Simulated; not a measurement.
# HfO₂ with one O vacancy: an atom moving towards a vacancy, part 2 of 2

A grid of calculations on HfO₂ with one O vacancy (14 atoms in the cell, cell charge +2), to see where the energy is lowest and how it rises around there.

DFT PBE, scalar-relativistic, plane waves, PAW. The steps go on from the part before.

**7. Point (0.500, 0.000 Å)**

Input file input.yaml:

```yaml
crystal:
  lattice:
    - [-5.0981362878, 0.0, 0.0]
    - [-2.5490681439, 5.0981362878, -2.5490681439]
    - [-2.5490681439, -2.5490681439, -5.0981362878]
  atoms:
    - { symbol: Hf, position: [0.8, 0.8, 0.6] }
    - { symbol: Hf, position: [0.6, 0.6, 0.2] }
    - { symbol: Hf, position: [0.4, 0.4, 0.8] }
    - { symbol: Hf, position: [0.2, 0.2, 0.4] }
    - { symbol: Hf, position: [1.0, 0.0, 1.0] }
    - { symbol: O, position: [0.05, 0.3, 0.1] }
    - { symbol: O, position: [0.85, 0.1, 0.7] }
    - { symbol: O, position: [0.65, 0.9, 0.3] }
    - { symbol: O, position: [0.45, 0.7, 0.9] }
    - { symbol: O, position: [0.95, 0.7, 0.9] }
    - { symbol: O, position: [0.75, 0.5, 0.5] }
    - { symbol: O, position: [0.55, 0.3, 0.1] }
    - { symbol: O, position: [0.3, 0.3, 0.6] }
    - { symbol: O, position: [0.15, 0.9, 0.3] }
total_charge: 2
basis:
  ecutwfc: 420
kpoints:
  mp_grid: { grid: [4, 4, 4] }
hamiltonian:
  xc: pbe
  pseudopotentials: { kind: paw, paw: { folder: soft_1 } }
scf:
  occupations: { method: gaussian, width: 0.05 }
output:
  forces: true
  stress: true
  eigenvalues: true
  write_density: true
  write_potential: true
  elf: true
  volumetric_format: npy
```

Launch:

```sh
> dft run input.yaml --threads 4 --pin off --max-ram 8192MiB --backend cpu --events-out ev --progress --plain --runs-dir out
```

The program printed (excerpt; [...] marks lines left out):

```text
[...]
SCF converged after 13 iterations
Free energy (F): -83771.107890 eV
[...]
E sigma→0 (E₀):  -83771.107890 eV
Fermi energy:    14.675588 eV
[...]
--- Forces (eV/Å), atoms counted from 1 ---
  atom   1  Hf     0.00000000     0.00000000     0.00000000
  atom   2  Hf    -1.76737929     1.06569545     2.31420086
  atom   3  Hf    -5.94717652    -0.29506052    -6.52473617
  atom   4  Hf     5.94717652     0.29506052     6.52473617
  atom   5  Hf     1.76737929    -1.06569545    -2.31420086
  atom   6  O      0.11738503    -0.26725360     1.43783887
  atom   7  O      0.16844113    -0.85919387     0.09474683
  atom   8  O     -0.45434895    -0.24253868    -1.01466255
[...]
--- Stress (GPa, compression-positive) ---
       16.199876       1.455940       9.919543
        1.455940       5.358527      -1.423234
        9.919543      -1.423234      15.102181
  P = ⅓ Tr σ = 12.2202 GPa (122.202 kbar)
--- Band table (eV; the first three rows and the last of 36) ---
[...]
```

Run time: 27 s. Hardware: 4 threads of Arm Neoverse V1, shared host; peak memory 0.96 GiB.

Density in a lattice plane of the grid's cell (edges 5.10 and 6.24 Å, at 0.600 of the third edge), which holds Hf and O.

Ten even steps from '0' (0.02 e/Å³) to '9' (51.78 e/Å³):
```
00000000000000000000
00000000000000111000
00000000000000255200
00000000000000269620
00000000000000025520
00000000000000001110
00000000000000000000
00000000000000000000
00000000000000000000
00000000000000000000
00000000000000000000
00000000000000000000
00000110000000000000
00000111000000000000
00000011000000000000
00000000000000000000
00000000000000000000
00000000000000000000
00000000000000000000
00000000000000000000
```
Columns run along the first of these edges and rows up along the second, over one cell in 20 and 20 even steps from the bottom left corner. Atoms in the plane (fractional): Hf at (0.80, 0.80), O at (0.30, 0.30).

ELF in the same plane.

Ten even steps from '0' (0.02) to '9' (0.86):
```
44310000000014553224
11100000000137998631
00000000000048999973
20000000000026999996
40000000000003799998
30000000001111368987
10000000013444223554
00000000024678752110
00011000013789987410
01244310001589998741
02578763100258998741
02689998410025787631
02699778841001233210
00389636983000001000
00148977896200123321
10014799986201367874
52001368875201478998
85100013442101378999
87310000110000147899
86420000000000012578
```
Columns run along the first of these edges and rows up along the second, over one cell in 20 and 20 even steps from the bottom left corner. Atoms in the plane (fractional): Hf at (0.80, 0.80), O at (0.30, 0.30).

Both are smooth fields of the valence electrons: close to the nuclei they are not physical.

The highest ELF values outside the cores: 0.85 in the shell around O, 0.6 Å from O; 0.83 beside O, off the lines to its neighbours, 0.6 Å from O.

**8. Point (0.333, 0.500 Å)**

input.yaml: that of step 7 with these lines changed.

```diff
@@ -18,3 +18,3 @@
     - { symbol: O, position: [0.55, 0.3, 0.1] }
-    - { symbol: O, position: [0.3, 0.3, 0.6] }
+    - { symbol: O, position: [0.2185949444, 0.23332, 0.63334] }
     - { symbol: O, position: [0.15, 0.9, 0.3] }
```

Launch:

```sh
> dft run input.yaml --threads 4 --pin off --max-ram 8192MiB --backend cpu --events-out ev --progress --plain --runs-dir out
```

The program printed (excerpt; [...] marks lines left out):

```text
Warning: RAYON_NUM_THREADS=4 ignored (pool sized by the plan → 4); use --threads N
[...]
[... 4 set-up lines as earlier in the session ...]
[...]
Crystal: 14 atoms, lattice volume = 165.632 Å³
Basis set: ecut = 420 eV, 3269 PW (Γ), exchange–correlation on 72×90×90 points (8 copies of the dense FFT grid, shifted against one another)
Bands: 110, of which v1, the nominal top of the filled ones, is band 91 counted from 1 (90 counted from 0)
[... 2 set-up lines as earlier in the session ...]
k-points: 36 of 64 (time reversal used)
[...]
SCF converged after 13 iterations
Free energy (F): -83767.490433 eV
[...]
E sigma→0 (E₀):  -83767.490433 eV
Fermi energy:    14.666766 eV
[...]
--- Forces (eV/Å), atoms counted from 1 ---
  atom   1  Hf     0.46193163     0.91338290    -0.28897519
  atom   2  Hf    -2.24817688     1.62119590     2.53507631
  atom   3  Hf    -1.86509749    -1.49851348    -2.78744651
  atom   4  Hf    13.25995626     5.19561080    21.80263847
  atom   5  Hf     1.16743986    -0.24693688    -1.90301091
  atom   6  O      0.76445679     0.70420204     1.75750014
  atom   7  O      3.27325222    -1.31238400    -0.06284617
  atom   8  O     -0.72300445    -0.37439758    -0.55293295
[...]
--- Stress (GPa, compression-positive) ---
       16.886558       6.599006      14.135970
        6.599006       8.709206       7.265711
       14.135970       7.265711      29.035011
  P = ⅓ Tr σ = 18.2103 GPa (182.103 kbar)
--- Band table (eV; the first three rows and the last of 36) ---
[...]
```

Run time: 41 s. Hardware: 4 threads of Arm Neoverse V1, shared host; peak memory 0.91 GiB.

**9. Grid point (0.333, −0.167 Å)**

input.yaml: that of step 8 with these lines changed.

```diff
@@ -18,3 +18,3 @@
     - { symbol: O, position: [0.55, 0.3, 0.1] }
-    - { symbol: O, position: [0.2185949444, 0.23332, 0.63334] }
+    - { symbol: O, position: [0.3493682235, 0.23332, 0.63334] }
     - { symbol: O, position: [0.15, 0.9, 0.3] }
```

Launch:

```sh
> dft run input.yaml --threads 4 --pin off --max-ram 8192MiB --backend cpu --events-out ev --progress --plain --runs-dir out
```

The program printed (excerpt; [...] marks lines left out):

```text
Warning: RAYON_NUM_THREADS=4 ignored (pool sized by the plan → 4); use --threads N
[...]
[... 4 set-up lines as earlier in the session ...]
[...]
Crystal: 14 atoms, lattice volume = 165.632 Å³
Basis set: ecut = 420 eV, 3269 PW (Γ), exchange–correlation on 72×90×90 points (8 copies of the dense FFT grid, shifted against one another)
Bands: 110, of which v1, the nominal top of the filled ones, is band 91 counted from 1 (90 counted from 0)
[... 2 set-up lines as earlier in the session ...]
k-points: 36 of 64 (time reversal used)
[...]
SCF converged after 13 iterations
Free energy (F): -83771.094697 eV
[...]
E sigma→0 (E₀):  -83771.094697 eV
Fermi energy:    14.586955 eV
[...]
--- Forces (eV/Å), atoms counted from 1 ---
  atom   1  Hf     0.81161363     1.29795201    -1.19879330
  atom   2  Hf    -2.07606150     1.59897718     2.68310235
  atom   3  Hf    -6.90321011     0.49396901    -8.30405584
  atom   4  Hf     3.19636582    -0.47081249     3.52542944
  atom   5  Hf     1.26420832    -0.60935268    -1.63438623
  atom   6  O      0.13726849    -0.43300151     0.77627808
  atom   7  O     -0.83244522    -0.95532296     0.08704653
  atom   8  O     -0.27148308    -0.27051702    -0.49622138
[...]
--- Stress (GPa, compression-positive) ---
       13.559253      -0.547753       7.881117
       -0.547753       5.352894      -3.540378
        7.881118      -3.540377      13.566080
  P = ⅓ Tr σ = 10.8261 GPa (108.261 kbar)
--- Band table (eV; the first three rows and the last of 36) ---
[...]
```

It took 40 s on 4 threads of Arm Neoverse V1, shared host; peak memory 0.91 GiB.

**10. Point (0.333, −0.500 Å)**

input.yaml: that of step 9 with these lines changed.

```diff
@@ -18,3 +18,3 @@
     - { symbol: O, position: [0.55, 0.3, 0.1] }
-    - { symbol: O, position: [0.3493682235, 0.23332, 0.63334] }
+    - { symbol: O, position: [0.4147450556, 0.23332, 0.63334] }
     - { symbol: O, position: [0.15, 0.9, 0.3] }
```

Launch:

```sh
> dft run input.yaml --threads 4 --pin off --max-ram 8192MiB --backend cpu --events-out ev --progress --plain --runs-dir out
```

The program printed (excerpt; [...] marks lines left out):

```text
[...]
SCF converged after 13 iterations
Free energy (F): -83767.573059 eV
[...]
E sigma→0 (E₀):  -83767.573059 eV
Fermi energy:    14.594842 eV
[...]
--- Forces (eV/Å), atoms counted from 1 ---
  atom   1  Hf     0.84347303     1.24490847    -1.43309992
  atom   2  Hf    -1.99787918     1.68011660     2.78125812
  atom   3  Hf   -13.21797103     4.93590478   -21.73511789
  atom   4  Hf     2.11921559    -0.58668374     2.75656155
  atom   5  Hf     1.41831955    -1.03243294    -1.65854763
  atom   6  O      0.08389315    -0.82920159     0.59385809
  atom   7  O     -2.98776126    -1.28305060     0.13923199
  atom   8  O     -0.12822772    -0.19681944    -0.62303197
[...]
--- Stress (GPa, compression-positive) ---
       16.892252      -3.867734      14.310203
       -3.867734       8.529097     -10.025098
       14.310203     -10.025097      28.744225
  P = ⅓ Tr σ = 18.0552 GPa (180.552 kbar)
--- Band table (eV; the first three rows and the last of 36) ---
[...]
```

Run time: 41 s. Hardware: 4 threads of Arm Neoverse V1, shared host; peak memory 0.91 GiB.

**11. The run at (0.333, 0.167 Å)**

input.yaml: that of step 10 with these lines changed.

```diff
@@ -18,3 +18,3 @@
     - { symbol: O, position: [0.55, 0.3, 0.1] }
-    - { symbol: O, position: [0.4147450556, 0.23332, 0.63334] }
+    - { symbol: O, position: [0.2839717765, 0.23332, 0.63334] }
     - { symbol: O, position: [0.15, 0.9, 0.3] }
```

Launch:

```sh
> dft run input.yaml --threads 4 --pin off --max-ram 8192MiB --backend cpu --events-out ev --progress --plain --runs-dir out
```

The program printed (excerpt; [...] marks lines left out):

```text
[...]
SCF converged after 13 iterations
Free energy (F): -83771.067717 eV
[...]
E sigma→0 (E₀):  -83771.067717 eV
Fermi energy:    14.598851 eV
[...]
--- Forces (eV/Å), atoms counted from 1 ---
  atom   1  Hf     0.68551763     1.14660176    -0.75979988
  atom   2  Hf    -2.17317923     1.60626928     2.60057586
  atom   3  Hf    -3.01934202    -1.14907727    -3.51288945
  atom   4  Hf     7.00239725     0.94673445     8.34050443
  atom   5  Hf     1.19421586    -0.33253534    -1.69332274
  atom   6  O      0.37501165     0.11695542     1.22711475
  atom   7  O      1.12563041    -0.96443174     0.00548318
  atom   8  O     -0.47386647    -0.33859925    -0.43190435
[...]
--- Stress (GPa, compression-positive) ---
       13.540795       3.172249       7.815653
        3.172249       5.411812       0.923909
        7.815653       0.923909      13.667839
  P = ⅓ Tr σ = 10.8735 GPa (108.735 kbar)
--- Band table (eV; the first three rows and the last of 36) ---
[...]
```

Run time: 40 s. Hardware: 4 threads of Arm Neoverse V1, shared host; peak memory 0.91 GiB.

**12. The run at (0.333, 0.000 Å)**

input.yaml: that of step 11 with these lines changed.

```diff
@@ -18,3 +18,3 @@
     - { symbol: O, position: [0.55, 0.3, 0.1] }
-    - { symbol: O, position: [0.2839717765, 0.23332, 0.63334] }
+    - { symbol: O, position: [0.31667, 0.23332, 0.63334] }
     - { symbol: O, position: [0.15, 0.9, 0.3] }
```

Launch:

```sh
> dft run input.yaml --threads 4 --pin off --max-ram 8192MiB --backend cpu --events-out ev --progress --plain --runs-dir out
```

The program printed (excerpt; [...] marks lines left out):

```text
[...]
SCF converged after 13 iterations
Free energy (F): -83771.526066 eV
[...]
E sigma→0 (E₀):  -83771.526066 eV
Fermi energy:    14.592130 eV
[...]
--- Forces (eV/Å), atoms counted from 1 ---
  atom   1  Hf     0.75972194     1.24225902    -0.99470710
  atom   2  Hf    -2.12195255     1.59505403     2.63816150
  atom   3  Hf    -4.54296462    -0.57309821    -5.12355737
  atom   4  Hf     4.67507515    -0.01171625     5.14960027
  atom   5  Hf     1.22011586    -0.44639842    -1.64646736
  atom   6  O      0.22982823    -0.17409447     0.97631469
  atom   7  O      0.14694362    -0.92409148     0.04751140
  atom   8  O     -0.36318722    -0.30779530    -0.44898978
[...]
--- Stress (GPa, compression-positive) ---
       12.925961       1.301654       6.813810
        1.301654       4.955755      -1.297450
        6.813810      -1.297450      11.721771
  P = ⅓ Tr σ = 9.8678 GPa (98.678 kbar)
--- Band table (eV; the first three rows and the last of 36) ---
[...]
```

Wall time 40 s (4 threads of Arm Neoverse V1, shared host); peak memory 0.91 GiB.

**13. Grid point (0.333, −0.333 Å)**

input.yaml: that of step 12 with these lines changed.

```diff
@@ -18,3 +18,3 @@
     - { symbol: O, position: [0.55, 0.3, 0.1] }
-    - { symbol: O, position: [0.31667, 0.23332, 0.63334] }
+    - { symbol: O, position: [0.3820468321, 0.23332, 0.63334] }
     - { symbol: O, position: [0.15, 0.9, 0.3] }
```

Launch:

```sh
> dft run input.yaml --threads 4 --pin off --max-ram 8192MiB --backend cpu --events-out ev --progress --plain --runs-dir out
```

The program printed (excerpt; [...] marks lines left out):

```text
Warning: RAYON_NUM_THREADS=4 ignored (pool sized by the plan → 4); use --threads N
[...]
[... 4 set-up lines as earlier in the session ...]
[...]
Crystal: 14 atoms, lattice volume = 165.632 Å³
Basis set: ecut = 420 eV, 3269 PW (Γ), exchange–correlation on 72×90×90 points (8 copies of the dense FFT grid, shifted against one another)
Bands: 110, of which v1, the nominal top of the filled ones, is band 91 counted from 1 (90 counted from 0)
[... 2 set-up lines as earlier in the session ...]
k-points: 36 of 64 (time reversal used)
[...]
SCF converged after 13 iterations
Free energy (F): -83769.772424 eV
[...]
E sigma→0 (E₀):  -83769.772424 eV
Fermi energy:    14.586998 eV
[...]
--- Forces (eV/Å), atoms counted from 1 ---
  atom   1  Hf     0.84276994     1.30112665    -1.35020638
  atom   2  Hf    -2.03595442     1.62840537     2.73214546
  atom   3  Hf    -9.96109535     2.26267016   -13.66597648
  atom   4  Hf     2.41257307    -0.62032775     2.87054522
  atom   5  Hf     1.33257441    -0.81175606    -1.64358986
  atom   6  O      0.09277335    -0.65086523     0.64878775
  atom   7  O     -1.85208963    -1.06561788     0.11994414
  atom   8  O     -0.19517896    -0.23337452    -0.55389564
[...]
--- Stress (GPa, compression-positive) ---
       15.098881      -2.345399      10.669762
       -2.345399       6.568921      -6.328534
       10.669762      -6.328533      19.211797
  P = ⅓ Tr σ = 13.6265 GPa (136.265 kbar)
--- Band table (eV; the first three rows and the last of 36) ---
[...]
```

It took 41 s on 4 threads of Arm Neoverse V1, shared host; peak memory 0.91 GiB.

**14. Energy over the grid**

31 points were computed, 30 more follow by symmetry, and 2 have no value (skipped by design, atoms too close, or no result). Energies in eV, from the lowest computed point:

| shift of O13 across the path, along [1 0 0] (Å) ↓, path of O13 from its site (0) to the vacancy (1), 2.549 Å → | −0.167 | 0.000 | 0.167 | 0.333 | 0.500 | 0.667 | 0.833 | 1.000 | 1.167 |
| --- | --- | --- | --- | --- | --- | --- | --- | --- | --- |
| 0.500 | 4.22 | 2.00 | 2.35 | 4.56 | – | 4.47 | 2.17 | 1.65 | 3.53 |
| 0.333 | 2.95 | 1.07 | 1.07 | 2.33 | 3.19 | 2.27 | 0.94 | 0.80 | 2.46 |
| 0.167 | 2.13 | 0.48 | 0.28 | 0.98 | 1.50 | 0.95 | 0.22 | 0.34 | 1.88 |
| 0.000 | 1.78 | 0.24 | 0.00 | 0.52 | 0.94 | 0.52 | 0.00 | 0.24 | 1.78 |
| −0.167 | 1.88 | 0.34 | 0.22 | 0.95 | 1.50 | 0.98 | 0.28 | 0.48 | 2.13 |
| −0.333 | 2.46 | 0.80 | 0.94 | 2.27 | 3.19 | 2.33 | 1.07 | 1.07 | 2.95 |
| −0.500 | 3.53 | 1.65 | 2.17 | 4.47 | – | 4.56 | 2.35 | 2.00 | 4.22 |

Geometry at the lowest point:

```xyz
14
Lattice="-5.098 0.000 0.000 -2.549 5.098 -2.549 -2.549 -2.549 -5.098" Properties=species:S:1:pos:R:3 pbc="T T T"
Hf   -7.647    2.549   -5.098
Hf   -5.098    2.549   -2.549
Hf   -5.098    0.000   -5.098
Hf   -2.549    0.000   -2.549
Hf   -7.647   -2.549   -5.098
O    -1.274    1.274   -1.274
O    -6.373   -1.274   -3.824
O    -6.373    3.824   -3.824
O    -6.373    1.274   -6.373
O    -8.922    1.274   -6.373
O    -6.373    1.274   -3.824
O    -3.824    1.274   -1.274
O    -3.824   -0.850   -3.824
O    -3.824    3.824   -3.824
```

On the same grid, largest force on an atom (eV/Å):

```tsv
shift of O13 across the path, along [1 0 0] (Å) ↓, path of O13 from its site (0) to the vacancy (1), 2.549 Å →	−0.167	0.000	0.167	0.333	0.500	0.667	0.833	1.000	1.167
0.500	15.0	7.1	12.6	26.8	–	26.8	12.7	6.5	12.8
0.333	10.9	5.0	8.0	17.2	22.8	17.1	8.0	4.5	9.0
0.167	7.6	4.3	5.6	10.9	14.3	10.8	5.6	4.3	6.3
0.000	5.7	4.3	4.4	7.0	8.8	7.0	4.4	4.3	5.7
−0.167	6.3	4.3	5.6	10.8	14.3	10.9	5.6	4.3	7.6
−0.333	9.0	4.5	8.0	17.1	22.8	17.2	8.0	5.0	10.9
−0.500	12.8	6.5	12.7	26.8	–	26.8	12.6	7.1	15.0
```

Energy (eV) at eleven even steps along the easiest path on the interpolated surface, from (0.167, 0.000 Å): −0.03, 0.04, 0.26, 0.55, 0.81, 0.94, 0.86, 0.62, 0.33, 0.09, −0.03.

**15. What came out**

What follows sums up all 2 parts.

| quantity | value |
| --- | --- |
| lowest point | (0.167, 0.000 Å) [nearest 2 Hf at 1.99 Å] |
| highest computed point (blank points may lie higher) | (0.333, 0.500 Å), 4.56 eV above the lowest |
| largest force on an atom (eV/Å) | 4.3 at (0.000, 0.000 Å) to 26.8 at (0.333, −0.500 Å); 4.4 at the lowest point |
| time for all points | 19 min on 4 threads, shared host |
| step 5, run with starting moments (against step 4) | refused |

**Reading.** The lowest computed point is at (0.167, 0.000 Å) [nearest 2 Hf at 1.99 Å]; the map holds 2 wells of about this depth. No other kind of well shows on this grid. The highest computed point, (0.333, 0.500 Å) [nearest 1 Hf at 1.55 Å], lies 4.56 eV above the lowest. On the interpolated surface the easiest way out of the lowest well to a well of the same energy at (0.833, 0.000 Å) [nearest 2 Hf at 1.99 Å] passes a barrier of about 0.97 eV. Round the minimum the two coordinates are nearly uncoupled. On the straight path the highest point lies 0.70 eV above the atom's own site. The host is rigid, so neighbours can't give way, and a relaxed barrier would differ. The cell is charged on a uniform background, without a charge correction. The cell is charged and small, and no correction for images or background is made. These runs have no spin-orbit coupling; with Hf it would split and shift bands. Where forces pass 15 eV/Å atoms stand far too close, the PAW spheres overlap strongly and those numbers are rough.
